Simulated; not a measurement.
# W: a line through a two-coordinate scan, part 2 of 2

How does the energy of W (Im-3m, No. 229; 1 atom in the cell) vary with equal engineering shear yz, xz and xy, at equal normal strain along x, y and z = 1 %?

DFT PBE, scalar-relativistic, plane waves, PAW. Earlier steps stand in the parts before.

## (8) Point (2.33 %, 1 %)

The COD cell was measured well above room temperature, so it is larger than a cold one.

File input.yaml:

```yaml
crystal:
  lattice:
    - [-1.5706779854, 1.6077680807, 1.6077680807]
    - [1.6077680807, -1.5706779854, 1.6077680807]
    - [1.6077680807, 1.6077680807, -1.5706779854]
  atoms:
    - { symbol: W, position: [0.0, 0.0, 0.0] }
basis:
  ecutwfc: 420
kpoints:
  mp_grid: { grid: [20, 20, 20] }
hamiltonian:
  xc: pbe
  pseudopotentials: { kind: paw, paw: { folder: soft_1 } }
scf:
  occupations: { method: gaussian, width: 0.15 }
output:
  forces: true
  stress: true
  eigenvalues: true
```

Run with:

```bash
> dft run input.yaml --threads 1 --pin off --max-ram 2048MiB --backend cpu --events-out ev --progress --plain --runs-dir out
```

Log:

```text
Warning: RAYON_NUM_THREADS=1 ignored (pool sized by the plan → 1); use --threads N
Engine: dft, aarch64-unknown-linux-gnu
Pseudopotentials: kind: paw
Pseudopotential: W, paw, valence charge 14, recommended cutoff 420 eV (normal), <dir>
Functional definition: PBE
  parameter kappa = 0.804
  parameter beta = 0.06672455060314922
  exchange = pbe_x(kappa = kappa, mu = beta*pi^2/3)
  correlation = pbe_c(beta = beta)
Crystal: 1 atoms, lattice volume = 16.617 Å³
Basis set: ecut = 420 eV, 321 PW (Γ), exchange–correlation on 40×40×40 points (8 copies of the dense FFT grid, shifted against one another)
Bands: 11, of which v1, the nominal top of the filled ones, is band 7 counted from 1 (6 counted from 0)
Symmetry: 12 space group operations
Space group: R-3m (ITA 166), of the structure as read, at distance tolerance 2.6e-5 Å
k-points: 781 of 8000
Non-local potential: W, projectors of the file, l = 0: 3, l = 1: 2, l = 2: 2, l = 3: 1
PAW form: soft (Blöchl's): semilocal exchange-correlation on the pseudo side does not see the compensation charge
PAW one-centre angular grid: W, 590 points (default); XC on 64 Gauss nodes
Initial density: superposition of atomic densities (chi_scale 0.1, normalization cell)
Initial wavefunctions: pseudopotential atomic-orbital guess
Functional: x = pbe(κ = 0.804, μ = 0.2195149727645171), c = pbe(β = 0.06672455060314922)
SCF iter   1: F=—  HF=-10386.110976 eV  |F-HF|=—  |Δ(HF+E_count)|=         —  Δρ=6.31e-2  dr2=5.91e-1  ethr=3.10e-3  ⟨swp⟩=5.0  Hψ=45025  notcnv=0
preconditioner: auto → none  [metal: Δε(μ)=0.006 eV  Ē_g=8.826 eV  σ=0.150 eV  W_gap=0.02  n_scr=0 (ndim 8)  ℏωp=22.3 eV  f_vac=0.000  D(μ)=0.32/eV (n_scr^D=0)]
SCF iter   2: F=—  HF=-10385.908627 eV  |F-HF|=—  |Δ(HF+E_count)|=   2.02e-1  Δρ=2.29e-2  dr2=3.74e-2  ethr=3.10e-3  ⟨swp⟩=2.9  Hψ=22023  notcnv=0  defer=28
SCF iter   3: F=—  HF=-10385.903377 eV  |F-HF|=—  |Δ(HF+E_count)|=   5.25e-3  Δρ=7.08e-3  dr2=2.63e-3  ethr=2.67e-4  ⟨swp⟩=1.4  Hψ=9329  notcnv=0  defer=28
SCF iter   4: F=—  HF=-10385.903312 eV  |F-HF|=—  |Δ(HF+E_count)|=   6.48e-5  Δρ=2.53e-4  dr2=2.50e-6  ethr=1.88e-5  ⟨swp⟩=1.0  Hψ=8563  notcnv=0  defer=28
SCF iter   5: F=—  HF=-10385.903315 eV  |F-HF|=—  |Δ(HF+E_count)|=   2.59e-6  Δρ=5.55e-5  dr2=1.56e-7  ethr=7.14e-10  ⟨swp⟩=6.7  Hψ=42663  notcnv=0
SCF iter   6: F=-10385.903315 eV  HF=-10385.903315 eV  |F-HF|=1.57e-9  |Δ(HF+E_count)|=  9.44e-10  Δρ=4.11e-6  dr2=2.15e-9  ethr=7.14e-10  ⟨swp⟩=4.1  Hψ=25626  notcnv=0
SCF 1 converged in 6 iterations: F = -10385.903315 eV  dr2 = 2.15e-9
SCF converged after 6 iterations
Free energy (F): -10385.903315 eV
Harris-Foulkes:  -10385.903315 eV  (|F-HF|=1.57e-9)
Internal energy: -10385.898953 eV  (E = F + TS)
E sigma→0 (E₀):  -10385.901134 eV
Entropy (-TS):   -0.004362 eV (-4.362 meV/atom)
Fermi energy:    21.286504 eV
--- Per-component energies (eV) ---
  E_band       = -100.209227
  E_kinetic    = 419.349939
  E_local      = -574.648265  (includes V_loc(G=0)·N_el)
  E_nonlocal   = -25.542881
  E_hartree    = 236.565450
  E_xc         = -266.927729
  E_vxc        = -230.325515  (∫ρ·V_xc dr)
  E_paw        = -8577.622919  (= ΣΔE_a)
  E_vpaw       = -162.174524  (= ΣTr[D̂ρ^β])
  E_aug_tail   = 0.000149  (compensation charges beyond the density's cutoff)
  E_ewald      = -1597.072698
  E_smearing   = -0.004362  (= −TS)
  E_closure    = 0.000000  (closes the sum)
  Σ components = -10385.903315   (vs F -10385.903315, Δ=0.00e0)
--- Forces (eV/Å), atoms counted from 1 ---
  atom   1  W      0.00000000    -0.00000000     0.00000000
  max |Σ_I F_I| component: 4.11e-33 eV/Å
--- Stress (GPa, compression-positive) ---
       -8.110315      -2.902960      -2.902960
       -2.902960      -8.110315      -2.902960
       -2.902960      -2.902960      -8.110315
  P = ⅓ Tr σ = -8.1103 GPa (-81.103 kbar)
--- Band table (eV; the first three rows and the last of 781) ---
  k-point 0: bands = ["-52.9489", "-16.6420", "-16.5490", "-16.5490", "11.8733", "19.8725", "19.8725", "20.4717", "23.4260", "23.4260", "35.4444"]
  k-point 1: bands = ["-52.9465", "-16.6620", "-16.5652", "-16.5492", "11.9854", "19.8105", "19.8895", "20.5349", "23.3361", "23.4301", "35.5847"]
  k-point 2: bands = ["-52.9393", "-16.7290", "-16.6027", "-16.5500", "12.3126", "19.6351", "19.8740", "20.7754", "23.1325", "23.4468", "35.9268"]
  k-point 780: bands = ["-52.7559", "-17.3970", "-17.3970", "-17.2968", "15.7795", "15.7795", "25.5747", "26.3234", "26.3234", "28.9033", "29.2534"]
```

Run time: 5.8 s. Hardware: 1 thread of Arm Neoverse V2, shared host; peak memory 0.4 GiB.

On the map this point reads 24 meV/atom.

## (9) The run at (4.67 %, 1 %)

Changes to input.yaml since step 8:

```diff
@@ -2,5 +2,5 @@
   lattice:
-    - [-1.5706779854, 1.6077680807, 1.6077680807]
-    - [1.6077680807, -1.5706779854, 1.6077680807]
-    - [1.6077680807, 1.6077680807, -1.5706779854]
+    - [-1.5334287051, 1.6077680807, 1.6077680807]
+    - [1.6077680807, -1.5334287051, 1.6077680807]
+    - [1.6077680807, 1.6077680807, -1.5334287051]
   atoms:
```

Run with:

```bash
> dft run input.yaml --threads 1 --pin off --max-ram 2048MiB --backend cpu --events-out ev --progress --plain --runs-dir out
```

Log:

```text
Warning: RAYON_NUM_THREADS=1 ignored (pool sized by the plan → 1); use --threads N
Engine: dft, aarch64-unknown-linux-gnu
Pseudopotentials: kind: paw
Pseudopotential: W, paw, valence charge 14, recommended cutoff 420 eV (normal), <dir>
Functional definition: PBE
  parameter kappa = 0.804
  parameter beta = 0.06672455060314922
  exchange = pbe_x(kappa = kappa, mu = beta*pi^2/3)
  correlation = pbe_c(beta = beta)
Crystal: 1 atoms, lattice volume = 16.598 Å³
Basis set: ecut = 420 eV, 333 PW (Γ), exchange–correlation on 40×40×40 points (8 copies of the dense FFT grid, shifted against one another)
Bands: 11, of which v1, the nominal top of the filled ones, is band 7 counted from 1 (6 counted from 0)
Symmetry: 12 space group operations
Space group: R-3m (ITA 166), of the structure as read, at distance tolerance 2.6e-5 Å
k-points: 781 of 8000
Non-local potential: W, projectors of the file, l = 0: 3, l = 1: 2, l = 2: 2, l = 3: 1
PAW form: soft (Blöchl's): semilocal exchange-correlation on the pseudo side does not see the compensation charge
PAW one-centre angular grid: W, 590 points (default); XC on 64 Gauss nodes
Initial density: superposition of atomic densities (chi_scale 0.1, normalization cell)
Initial wavefunctions: pseudopotential atomic-orbital guess
Functional: x = pbe(κ = 0.804, μ = 0.2195149727645171), c = pbe(β = 0.06672455060314922)
SCF iter   1: F=—  HF=-10386.080800 eV  |F-HF|=—  |Δ(HF+E_count)|=         —  Δρ=6.31e-2  dr2=5.83e-1  ethr=3.10e-3  ⟨swp⟩=5.1  Hψ=45116  notcnv=0
preconditioner: auto → none  [metal: Δε(μ)=0.005 eV  Ē_g=8.834 eV  σ=0.150 eV  W_gap=0.02  n_scr=0 (ndim 8)  ℏωp=22.3 eV  f_vac=0.000  D(μ)=0.38/eV (n_scr^D=0)]
SCF iter   2: F=—  HF=-10385.880978 eV  |F-HF|=—  |Δ(HF+E_count)|=   2.00e-1  Δρ=2.30e-2  dr2=3.83e-2  ethr=3.10e-3  ⟨swp⟩=2.9  Hψ=21953  notcnv=0  defer=28
SCF iter   3: F=—  HF=-10385.875363 eV  |F-HF|=—  |Δ(HF+E_count)|=   5.62e-3  Δρ=6.99e-3  dr2=2.55e-3  ethr=2.73e-4  ⟨swp⟩=1.4  Hψ=9416  notcnv=0  defer=28
SCF iter   4: F=—  HF=-10385.875302 eV  |F-HF|=—  |Δ(HF+E_count)|=   6.08e-5  Δρ=2.92e-4  dr2=4.05e-6  ethr=1.82e-5  ⟨swp⟩=1.0  Hψ=8563  notcnv=0  defer=28
SCF iter   5: F=—  HF=-10385.875305 eV  |F-HF|=—  |Δ(HF+E_count)|=   2.95e-6  Δρ=7.84e-5  dr2=2.26e-7  ethr=7.14e-10  ⟨swp⟩=6.8  Hψ=43679  notcnv=0
SCF iter   6: F=-10385.875305 eV  HF=-10385.875305 eV  |F-HF|=1.95e-9  |Δ(HF+E_count)|=   6.96e-8  Δρ=4.66e-6  dr2=2.60e-9  ethr=7.14e-10  ⟨swp⟩=4.1  Hψ=25718  notcnv=0
SCF 1 converged in 6 iterations: F = -10385.875305 eV  dr2 = 2.60e-9
SCF converged after 6 iterations
Free energy (F): -10385.875305 eV
Harris-Foulkes:  -10385.875305 eV  (|F-HF|=1.95e-9)
Internal energy: -10385.870289 eV  (E = F + TS)
E sigma→0 (E₀):  -10385.872797 eV
Entropy (-TS):   -0.005016 eV (-5.016 meV/atom)
Fermi energy:    21.314611 eV
--- Per-component energies (eV) ---
  E_band       = -99.829645
  E_kinetic    = 419.562862
  E_local      = -575.282580  (includes V_loc(G=0)·N_el)
  E_nonlocal   = -25.512614
  E_hartree    = 237.005246
  E_xc         = -266.981318
  E_vxc        = -230.395711  (∫ρ·V_xc dr)
  E_paw        = -8577.650941  (= ΣΔE_a)
  E_vpaw       = -162.213470  (= ΣTr[D̂ρ^β])
  E_aug_tail   = 0.000148  (compensation charges beyond the density's cutoff)
  E_ewald      = -1597.011092
  E_smearing   = -0.005016  (= −TS)
  E_closure    = 0.000000  (closes the sum)
  Σ components = -10385.875305   (vs F -10385.875305, Δ=0.00e0)
--- Forces (eV/Å), atoms counted from 1 ---
  atom   1  W      0.00000000     0.00000000    -0.00000000
  max |Σ_I F_I| component: 1.64e-32 eV/Å
--- Stress (GPa, compression-positive) ---
       -7.017957      -5.190538      -5.190538
       -5.190538      -7.017957      -5.190538
       -5.190538      -5.190538      -7.017957
  P = ⅓ Tr σ = -7.0180 GPa (-70.180 kbar)
--- Band table (eV; the first three rows and the last of 781) ---
  k-point 0: bands = ["-52.9175", "-16.6596", "-16.4832", "-16.4832", "11.9002", "19.6527", "19.6527", "20.8776", "23.5469", "23.5469", "35.2956"]
  k-point 1: bands = ["-52.9151", "-16.6765", "-16.5013", "-16.4835", "12.0099", "19.5997", "19.6719", "20.9266", "23.4725", "23.5487", "35.4256"]
  k-point 2: bands = ["-52.9082", "-16.7325", "-16.5463", "-16.4843", "12.3298", "19.4484", "19.6836", "21.1088", "23.3069", "23.5605", "35.7643"]
  k-point 780: bands = ["-52.7176", "-17.3993", "-17.3993", "-17.2213", "15.7987", "15.7987", "25.0737", "26.6068", "26.6068", "28.7496", "29.4379"]
```

Run time: 5.8 s. Hardware: 1 thread of Arm Neoverse V2, shared host; peak memory 0.4 GiB.

Energy on the map's scale: 52 meV/atom.

## (10) A run with other settings

Changes to input.yaml since step 9:

```diff
@@ -16,5 +16,7 @@
   occupations: { method: gaussian, width: 0.15 }
+  convergence: { dr2_threshold: 1.0e-16 }
+  max_iter: 60
 output:
   forces: true
+  eigenvalues: true
   stress: true
-  eigenvalues: true
```

Run with:

```bash
> dft run input.yaml --threads 1 --pin off --max-ram 2048MiB --backend cpu --events-out ev --progress --plain --runs-dir out
```

Log:

```text
Warning: RAYON_NUM_THREADS=1 ignored (pool sized by the plan → 1); use --threads N
Engine: dft, aarch64-unknown-linux-gnu
Pseudopotentials: kind: paw
Pseudopotential: W, paw, valence charge 14, recommended cutoff 420 eV (normal), <dir>
Functional definition: PBE
  parameter kappa = 0.804
  parameter beta = 0.06672455060314922
  exchange = pbe_x(kappa = kappa, mu = beta*pi^2/3)
  correlation = pbe_c(beta = beta)
Crystal: 1 atoms, lattice volume = 16.598 Å³
Basis set: ecut = 420 eV, 333 PW (Γ), exchange–correlation on 40×40×40 points (8 copies of the dense FFT grid, shifted against one another)
Bands: 11, of which v1, the nominal top of the filled ones, is band 7 counted from 1 (6 counted from 0)
Symmetry: 12 space group operations
Space group: R-3m (ITA 166), of the structure as read, at distance tolerance 2.6e-5 Å
k-points: 781 of 8000
Non-local potential: W, projectors of the file, l = 0: 3, l = 1: 2, l = 2: 2, l = 3: 1
PAW form: soft (Blöchl's): semilocal exchange-correlation on the pseudo side does not see the compensation charge
PAW one-centre angular grid: W, 590 points (default); XC on 64 Gauss nodes
Initial density: superposition of atomic densities (chi_scale 0.1, normalization cell)
Initial wavefunctions: pseudopotential atomic-orbital guess
Functional: x = pbe(κ = 0.804, μ = 0.2195149727645171), c = pbe(β = 0.06672455060314922)
SCF iter   1: F=—  HF=-10386.080800 eV  |F-HF|=—  |Δ(HF+E_count)|=         —  Δρ=6.31e-2  dr2=5.83e-1  ethr=3.10e-3  ⟨swp⟩=5.1  Hψ=45116  notcnv=0
preconditioner: auto → none  [metal: Δε(μ)=0.005 eV  Ē_g=8.834 eV  σ=0.150 eV  W_gap=0.02  n_scr=0 (ndim 8)  ℏωp=22.3 eV  f_vac=0.000  D(μ)=0.38/eV (n_scr^D=0)]
SCF iter   2: F=—  HF=-10385.880978 eV  |F-HF|=—  |Δ(HF+E_count)|=   2.00e-1  Δρ=2.30e-2  dr2=3.83e-2  ethr=3.10e-3  ⟨swp⟩=2.9  Hψ=21953  notcnv=0  defer=28
SCF iter   3: F=—  HF=-10385.875363 eV  |F-HF|=—  |Δ(HF+E_count)|=   5.62e-3  Δρ=6.99e-3  dr2=2.55e-3  ethr=2.73e-4  ⟨swp⟩=1.4  Hψ=9416  notcnv=0  defer=28
SCF iter   4: F=—  HF=-10385.875302 eV  |F-HF|=—  |Δ(HF+E_count)|=   6.08e-5  Δρ=2.92e-4  dr2=4.05e-6  ethr=1.82e-5  ⟨swp⟩=1.0  Hψ=8563  notcnv=0  defer=28
SCF iter   5: F=—  HF=-10385.875304 eV  |F-HF|=—  |Δ(HF+E_count)|=   2.59e-6  Δρ=7.85e-5  dr2=2.26e-7  ethr=2.90e-8  ⟨swp⟩=2.1  Hψ=13732  notcnv=0  defer=28
SCF iter   6: F=—  HF=-10385.875305 eV  |F-HF|=—  |Δ(HF+E_count)|=   4.24e-7  Δρ=4.66e-6  dr2=2.60e-9  ethr=1.61e-9  ⟨swp⟩=2.0  Hψ=10798  notcnv=0  defer=28
SCF iter   7: F=—  HF=-10385.875305 eV  |F-HF|=—  |Δ(HF+E_count)|=   1.25e-9  Δρ=4.04e-7  dr2=5.82e-12  ethr=1.86e-11  ⟨swp⟩=2.8  Hψ=13789  notcnv=0  defer=28
SCF iter   8: F=—  HF=-10385.875305 eV  |F-HF|=—  |Δ(HF+E_count)|=  5.46e-12  Δρ=3.36e-8  dr2=3.56e-14  ethr=4.16e-14 (applied; sched 1.00e-12)  ⟨swp⟩=2.6  Hψ=13659  notcnv=0  defer=28
SCF iter   9: F=-10385.875305 eV  HF=-10385.875305 eV  |F-HF|=5.46e-12  |Δ(HF+E_count)|=  3.64e-12  Δρ=8.66e-10  dr2=5.95e-17  ethr=1.00e-12  ⟨swp⟩=2.1  Hψ=26670  notcnv=0
SCF 1 converged in 9 iterations: F = -10385.875305 eV  dr2 = 5.95e-17
SCF converged after 9 iterations
Free energy (F): -10385.875305 eV
Harris-Foulkes:  -10385.875305 eV  (|F-HF|=5.46e-12)
Internal energy: -10385.870289 eV  (E = F + TS)
E sigma→0 (E₀):  -10385.872797 eV
Entropy (-TS):   -0.005016 eV (-5.016 meV/atom)
Fermi energy:    21.314582 eV
--- Per-component energies (eV) ---
  E_band       = -99.830332
  E_kinetic    = 419.563266
  E_local      = -575.283446  (includes V_loc(G=0)·N_el)
  E_nonlocal   = -25.512507
  E_hartree    = 237.005801
  E_xc         = -266.981369
  E_vxc        = -230.395764  (∫ρ·V_xc dr)
  E_paw        = -8577.651090  (= ΣΔE_a)
  E_vpaw       = -162.213631  (= ΣTr[D̂ρ^β])
  E_aug_tail   = 0.000148  (compensation charges beyond the density's cutoff)
  E_ewald      = -1597.011092
  E_smearing   = -0.005016  (= −TS)
  E_closure    = 0.000000  (closes the sum)
  Σ components = -10385.875305   (vs F -10385.875305, Δ=0.00e0)
--- Forces (eV/Å), atoms counted from 1 ---
  atom   1  W      0.00000000     0.00000000    -0.00000000
  max |Σ_I F_I| component: 1.64e-32 eV/Å
--- Stress (GPa, compression-positive) ---
       -7.018236      -5.190599      -5.190599
       -5.190599      -7.018236      -5.190599
       -5.190599      -5.190599      -7.018236
  P = ⅓ Tr σ = -7.0182 GPa (-70.182 kbar)
--- Band table (eV; the first three rows and the last of 781) ---
  k-point 0: bands = ["-52.9176", "-16.6597", "-16.4833", "-16.4833", "11.9002", "19.6527", "19.6527", "20.8775", "23.5468", "23.5468", "35.2956"]
  k-point 1: bands = ["-52.9152", "-16.6765", "-16.5014", "-16.4835", "12.0099", "19.5997", "19.6719", "20.9266", "23.4725", "23.5486", "35.4256"]
  k-point 2: bands = ["-52.9083", "-16.7326", "-16.5464", "-16.4844", "12.3298", "19.4484", "19.6835", "21.1087", "23.3069", "23.5604", "35.7643"]
  k-point 780: bands = ["-52.7177", "-17.3993", "-17.3993", "-17.2214", "15.7987", "15.7987", "25.0736", "26.6068", "26.6068", "28.7496", "29.4379"]
```

Run time: 6.5 s. Hardware: 1 thread of Arm Neoverse V2, shared host; peak memory 0.4 GiB.

## (11) Can this result be trusted?

The program finished normally. That alone doesn't make the input a sound one.

The suspect setting: scf.convergence.dr2_threshold is 1.0e-16. What could go wrong: threshold needlessly tight. Here it did no harm, as the sound run's energy shows (within 1 meV an atom).

The way back: delete scf.convergence.dr2_threshold (the default then holds).

```
    run     ending  energy change  pressure (GPa)  gap (eV)  force (eV/Å)  cycles   time
 step 9  converged              0            -7.0      0.00          0.00       6  5.8 s
altered  converged   0.0 meV/atom            -7.0      0.00          0.00       9  6.5 s
```

Same state: the changed convergence setting leaves the energy within 0.5 meV/atom. Cost: 9 SCF cycles against 6.

## (12) Grid point (7.00 %, 1 %)

Changes to input.yaml since step 9:

```diff
@@ -2,5 +2,5 @@
   lattice:
-    - [-1.5334287051, 1.6077680807, 1.6077680807]
-    - [1.6077680807, -1.5334287051, 1.6077680807]
-    - [1.6077680807, 1.6077680807, -1.5334287051]
+    - [-1.4963386098, 1.6077680807, 1.6077680807]
+    - [1.6077680807, -1.4963386098, 1.6077680807]
+    - [1.6077680807, 1.6077680807, -1.4963386098]
   atoms:
```

Run with:

```bash
> dft run input.yaml --threads 1 --pin off --max-ram 2048MiB --backend cpu --events-out ev --progress --plain --runs-dir out
```

Log:

```text
[... 28 lines left out ...]
SCF 1 converged in 6 iterations: F = -10385.833204 eV  dr2 = 4.24e-9
SCF converged after 6 iterations
Free energy (F): -10385.833204 eV
Harris-Foulkes:  -10385.833204 eV  (|F-HF|=3.19e-9)
Internal energy: -10385.828031 eV  (E = F + TS)
E sigma→0 (E₀):  -10385.830617 eV
Entropy (-TS):   -0.005173 eV (-5.173 meV/atom)
Fermi energy:    21.380787 eV
--- Per-component energies (eV) ---
  E_band       = -99.177441
  E_kinetic    = 419.910229
  E_local      = -576.208952  (includes V_loc(G=0)·N_el)
  E_nonlocal   = -25.459421
  E_hartree    = 237.681458
  E_xc         = -267.067685
  E_vxc        = -230.509412  (∫ρ·V_xc dr)
  E_paw        = -8577.694855  (= ΣΔE_a)
  E_vpaw       = -162.274578  (= ΣTr[D̂ρ^β])
  E_aug_tail   = 0.000146  (compensation charges beyond the density's cutoff)
  E_ewald      = -1596.988952
  E_smearing   = -0.005173  (= −TS)
  E_closure    = 0.000000  (closes the sum)
  Σ components = -10385.833204   (vs F -10385.833204, Δ=0.00e0)
--- Forces (eV/Å), atoms counted from 1 ---
  atom   1  W      0.00000000    -0.00000000     0.00000000
  max |Σ_I F_I| component: 2.05e-33 eV/Å
--- Stress (GPa, compression-positive) ---
       -5.410679      -7.219864      -7.219864
       -7.219864      -5.410679      -7.219864
       -7.219864      -7.219864      -5.410679
  P = ⅓ Tr σ = -5.4107 GPa (-54.107 kbar)
--- Band table (eV; the first three rows and the last of 781) ---
  k-point 0: bands = ["-52.8627", "-16.6420", "-16.3951", "-16.3951", "11.9443", "19.4331", "19.4331", "21.2978", "23.7315", "23.7315", "35.1909"]
  k-point 1: bands = ["-52.8604", "-16.6567", "-16.4149", "-16.3954", "12.0519", "19.3898", "19.4555", "21.3348", "23.6681", "23.7277", "35.3123"]
  k-point 2: bands = ["-52.8536", "-16.7057", "-16.4652", "-16.3960", "12.3655", "19.2645", "19.4890", "21.4724", "23.5290", "23.7256", "35.6365"]
  k-point 780: bands = ["-52.6523", "-17.3780", "-17.3780", "-17.1372", "15.8326", "15.8326", "24.5813", "26.9151", "26.9151", "28.6502", "29.6626"]
```

Wall time 5.3 s (1 thread of Arm Neoverse V2, shared host); peak memory 0.4 GiB.

Energy on the map's scale: 94 meV/atom.

## (13) What came out

The summary covers parts 1 to 2.

```
equal engineering shear yz, xz and xy (%)  step  energy (meV/atom)  slope (meV/atom per %)  pressure (GPa)
                                    −7.00     3                132                   −38.1           −4.62
                                    −4.67     5                 62                   −22.5           −6.84
                                    −2.33     6                 25                   −10.1           −8.11
                                     0.00     7                 13                     0.0           −8.55
                                     2.33     8                 24                     8.6           −8.11
                                     4.67     9                 52                    15.1           −7.02
                                     7.00    12                 94                    20.9           −5.41
```

Energies count from the relaxed crystal. Slopes come from the forces (and the stress, where the cell changes), not from differences of energies.

```
                                                                                                       run                  outcome
step 4, run with ecutwfc 500 eV, mp_grid.grid [25, 25, 25], mp_grid.shift [0.5, 0.5, 0.5] (against step 3)             0.0 meV/atom
                                                  step 10, run with dr2_threshold 1.0e-16 (against step 9)  converged, 9 SCF cycles
```

**Reading.** Along the line the energy is lowest at 0.00 %, 13 meV/atom from the zero. A fit to energies and slopes at the lowest point and its two neighbours puts the minimum at 0.000 %, with a curvature of about 4 meV/atom per %². Divided by the reference volume, that is a stiffness of about 390 GPa for this pattern of strain. The well is lopsided: two grid steps out, the energy rises by 49 meV/atom towards smaller values and 38 meV/atom towards larger ones. The highest point computed, at −7.00 %, lies 119 meV/atom above the lowest. This is one cut through a surface in two coordinates; the map's lowest point lies off it. The runs treat W without spin-orbit coupling.
